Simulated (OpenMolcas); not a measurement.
# Cm⁴⁺ among point charges: CASSCF levels and susceptibility

Aim: the splitting of the states of Cm⁴⁺ in the field of 4 point charges, its lowest levels with spin-orbit coupling and its magnetic susceptibility.

The numbers are computed with OpenMolcas 26.06 (state-averaged CASSCF, spin-orbit coupling by RASSI with atomic mean-field integrals), except any that are marked as measured or tabulated.

### Step 1. The system

| Quantity | Value |
| --- | --- |
| Species | Cm⁴⁺ (curium, Z = 96, 92 electrons) |
| Basis | ANO-RCC-VDZP [8s7p5d3f1g], 84 functions |
| Scalar Hamiltonian | DKH2, point nucleus |
| Inactive shells | 1s 2s 2p 3s 3p 3d 4s 4p 4d 4f 5s 5p 5d 6s 6p |
| Active space | 6 electrons in 7 orbitals (5f) |
| Some configurations of this space | 5f⁶ |
| Orbitals | optimised for the highest spin of each parity, averaged over all roots |

The outer shells:

5f6
```
5f [↑ ][↑ ][↑ ][↑ ][↑ ][↑ ][  ]
```

The ion sits among 4 point charges of -1.5 e arranged as a tetrahedron (Td), 3.05 Å from the ion.

Each step is its own input file, run in one work folder so that later steps find the files of earlier ones. Labels, J, g values, rates, χT and fits are worked out afterwards by a script from the matrices that RASSI stores.

### Step 2. Basis and integrals

File a.inp:

```
&GATEWAY
Coord
1

Cm 0.0 0.0 0.0
Basis=ANO-RCC-VDZP
Group=NoSym
NoMove
AngMom=0.0 0.0 0.0
AMFI
XField
4 Angstrom 0
1.760918 1.760918 1.760918 -1.500000
1.760918 -1.760918 -1.760918 -1.500000
-1.760918 1.760918 -1.760918 -1.500000
-1.760918 -1.760918 1.760918 -1.500000
&SEWARD
```

On the command line:

```console
> OMP_NUM_THREADS=1 MOLCAS_MEM=2252 MOLCAS_PROJECT=a pymolcas a.inp > a.log
```

Standard output:

```text
Basis set label: CM.ANO-RCC...8S7P5D3F1G.

      Electronic valence basis set:
      ------------------
      Associated Effective Charge  96.000000 au
      Associated Actual Charge     96.000000 au
      Nuclear Model: Point charge

      Shell  nPrim  nBasis  Cartesian Spherical Contaminant
         s      26       8        X
         p      23       7        X
         d      17       5                 X
         f      13       3                 X
         g       5       1                 X
                  Relativistic Douglas-Kroll-Hess integrals:
                    - DKH order of Hamiltonian: 2
                    - DKH order of Properties : 0
                  Atomic mean-field integrals
```

### Step 3. CASSCF: septets, 7 roots

File a.inp:

```
&RASSCF
FileOrb=start.orb
Symmetry=1
Spin=7
nActEl=6 0 0
Inactive=43
Ras2=7
CIRoot=7 7 1
SDav=7
CIMx=300
Iter=120 100
PrWF=0.3
OrbListing=Nothing
MaxOrb=0
>>> COPY $Project.JobIph JOB001
```

On the command line:

```console
> OMP_NUM_THREADS=1 MOLCAS_MEM=2252 MOLCAS_PROJECT=a pymolcas a.inp > a.log
```

start.orb holds the contracted functions of the basis, ordered by shell, or the orbitals of the step before.

Standard output (excerpt; [...] marks lines left out):

```text
[...]
      Number of active orbitals                  7
[...]
      Spin quantum number                      3.0
[...]
      Active orbitals                            7
[...]
      Number of CSFs                             7
      Number of root(s) required                 7
[...]
      Convergence after  8 iterations
[...]
      Natural orbitals and occupation numbers for root  1
      sym 1:   1.000000   0.000000   1.000000   1.000000   1.000000   1.000000   1.000000
      Natural orbitals and occupation numbers for root  2
      sym 1:   1.000000   1.000000   1.000000   1.000000   1.000000   0.000000   1.000000
      Natural orbitals and occupation numbers for root  3
      sym 1:   1.000000   1.000000   0.000000   1.000000   1.000000   1.000000   1.000000
::    RASSCF root number  1 Total energy: -31192.67076328
::    RASSCF root number  2 Total energy: -31192.67026682
::    RASSCF root number  3 Total energy: -31192.67026682
::    RASSCF root number  4 Total energy: -31192.67026682
::    RASSCF root number  5 Total energy: -31192.66999026
::    RASSCF root number  6 Total energy: -31192.66999026
::    RASSCF root number  7 Total energy: -31192.66999026
```

### Step 4. Reference wave functions, quintets, 140 roots

File a.inp:

```
&RASSCF
FileOrb=start.orb
Symmetry=1
Spin=5
nActEl=6 0 0
Inactive=43
Ras2=7
CIRoot=140 140 1
SDav=140
CIMx=300
Iter=120 100
PrWF=0.3
OrbListing=Nothing
MaxOrb=0
CIOnly
>>> COPY $Project.JobIph JOB002
```

On the command line:

```console
> OMP_NUM_THREADS=1 MOLCAS_MEM=2252 MOLCAS_PROJECT=a pymolcas a.inp > a.log
```

Standard output (excerpt; [...] marks lines left out):

```text
[...]
      Number of active orbitals                  7
[...]
      Spin quantum number                      2.0
[...]
      Active orbitals                            7
[...]
      Number of CSFs                           140
      Number of root(s) required               140
[...]
      Natural orbitals and occupation numbers for root  1
      sym 1:   0.932200   0.786125   0.806910   0.783716   0.933996   0.886058   0.870995
      Natural orbitals and occupation numbers for root  2
      sym 1:   0.798365   0.806910   0.947537   0.947779   0.802979   0.842340   0.854090
      Natural orbitals and occupation numbers for root  3
      sym 1:   0.909640   0.912215   0.780878   0.780445   0.814710   0.877036   0.925076
::    RASSCF root number  1 Total energy: -31192.57882822
::    RASSCF root number  2 Total energy: -31192.57882822
::    RASSCF root number  3 Total energy: -31192.57867557
[...]
::    RASSCF root number 27 Total energy: -31192.56237185
::    RASSCF root number 28 Total energy: -31192.56228856
::    RASSCF root number 29 Total energy: -31192.56228856
::    RASSCF root number 30 Total energy: -31192.56228856
```

CIOnly: the orbitals of an earlier block are kept, and only the CI is solved.

### Step 5. Reference wave functions, triplets, 162 roots

File a.inp:

```
&RASSCF
FileOrb=start.orb
Symmetry=1
Spin=3
nActEl=6 0 0
Inactive=43
Ras2=7
CIRoot=162 162 1
SDav=588
CIMx=300
Iter=120 100
PrWF=0.3
OrbListing=Nothing
MaxOrb=0
CIOnly
>>> COPY $Project.JobIph JOB003
```

On the command line:

```console
> OMP_NUM_THREADS=1 MOLCAS_MEM=2252 MOLCAS_PROJECT=a pymolcas a.inp > a.log
```

Standard output (excerpt; [...] marks lines left out):

```text
[...]
      Number of active orbitals                  7
[...]
      Spin quantum number                      1.0
[...]
      Active orbitals                            7
[...]
      Number of CSFs                           588
      Number of root(s) required               162
[...]
      Natural orbitals and occupation numbers for root  1
      sym 1:   0.865585   0.843092   0.857929   0.850007   0.860465   0.857665   0.865256
      Natural orbitals and occupation numbers for root  2
      sym 1:   0.851945   0.842771   0.858804   0.862785   0.865366   0.860808   0.857521
      Natural orbitals and occupation numbers for root  3
      sym 1:   0.862525   0.842708   0.865289   0.860800   0.857518   0.858722   0.852440
::    RASSCF root number  1 Total energy: -31192.50225099
::    RASSCF root number  2 Total energy: -31192.50225099
::    RASSCF root number  3 Total energy: -31192.50225099
[...]
::    RASSCF root number 27 Total energy: -31192.49673006
::    RASSCF root number 28 Total energy: -31192.49673006
::    RASSCF root number 29 Total energy: -31192.49673006
::    RASSCF root number 30 Total energy: -31192.49671671
```

CIOnly: the orbitals of an earlier block are kept, and only the CI is solved.

### Step 6. Reference wave functions, singlets, 162 roots

File a.inp:

```
&RASSCF
FileOrb=start.orb
Symmetry=1
Spin=1
nActEl=6 0 0
Inactive=43
Ras2=7
CIRoot=162 162 1
SDav=490
CIMx=300
Iter=120 100
PrWF=0.3
OrbListing=Nothing
MaxOrb=0
CIOnly
>>> COPY $Project.JobIph JOB004
```

Standard output (excerpt; [...] marks lines left out):

```text
[...]
      Number of active orbitals                  7
[...]
      Spin quantum number                      0.0
[...]
      Active orbitals                            7
[...]
      Number of CSFs                           490
      Number of root(s) required               162
[...]
      Natural orbitals and occupation numbers for root  1
      sym 1:   0.861219   0.845605   0.861219   0.856912   0.856912   0.861219   0.856912
      Natural orbitals and occupation numbers for root  2
      sym 1:   0.945077   0.466140   0.945077   0.899543   0.899543   0.945077   0.899543
      Natural orbitals and occupation numbers for root  3
      sym 1:   0.907630   0.265987   1.093674   0.760145   1.020277   0.940708   1.011578
::    RASSCF root number  1 Total energy: -31192.46815675
::    RASSCF root number  2 Total energy: -31192.46745623
::    RASSCF root number  3 Total energy: -31192.46744848
[...]
::    RASSCF root number 27 Total energy: -31192.46145404
::    RASSCF root number 28 Total energy: -31192.46145404
::    RASSCF root number 29 Total energy: -31192.46144778
::    RASSCF root number 30 Total energy: -31192.46144778
```

CIOnly: the orbitals of an earlier block are kept, and only the CI is solved.

(Continued in part 2 of 2.)

Time and hardware: the OpenMolcas run behind this took 2.1 min of wall time on one thread (processor not recorded).
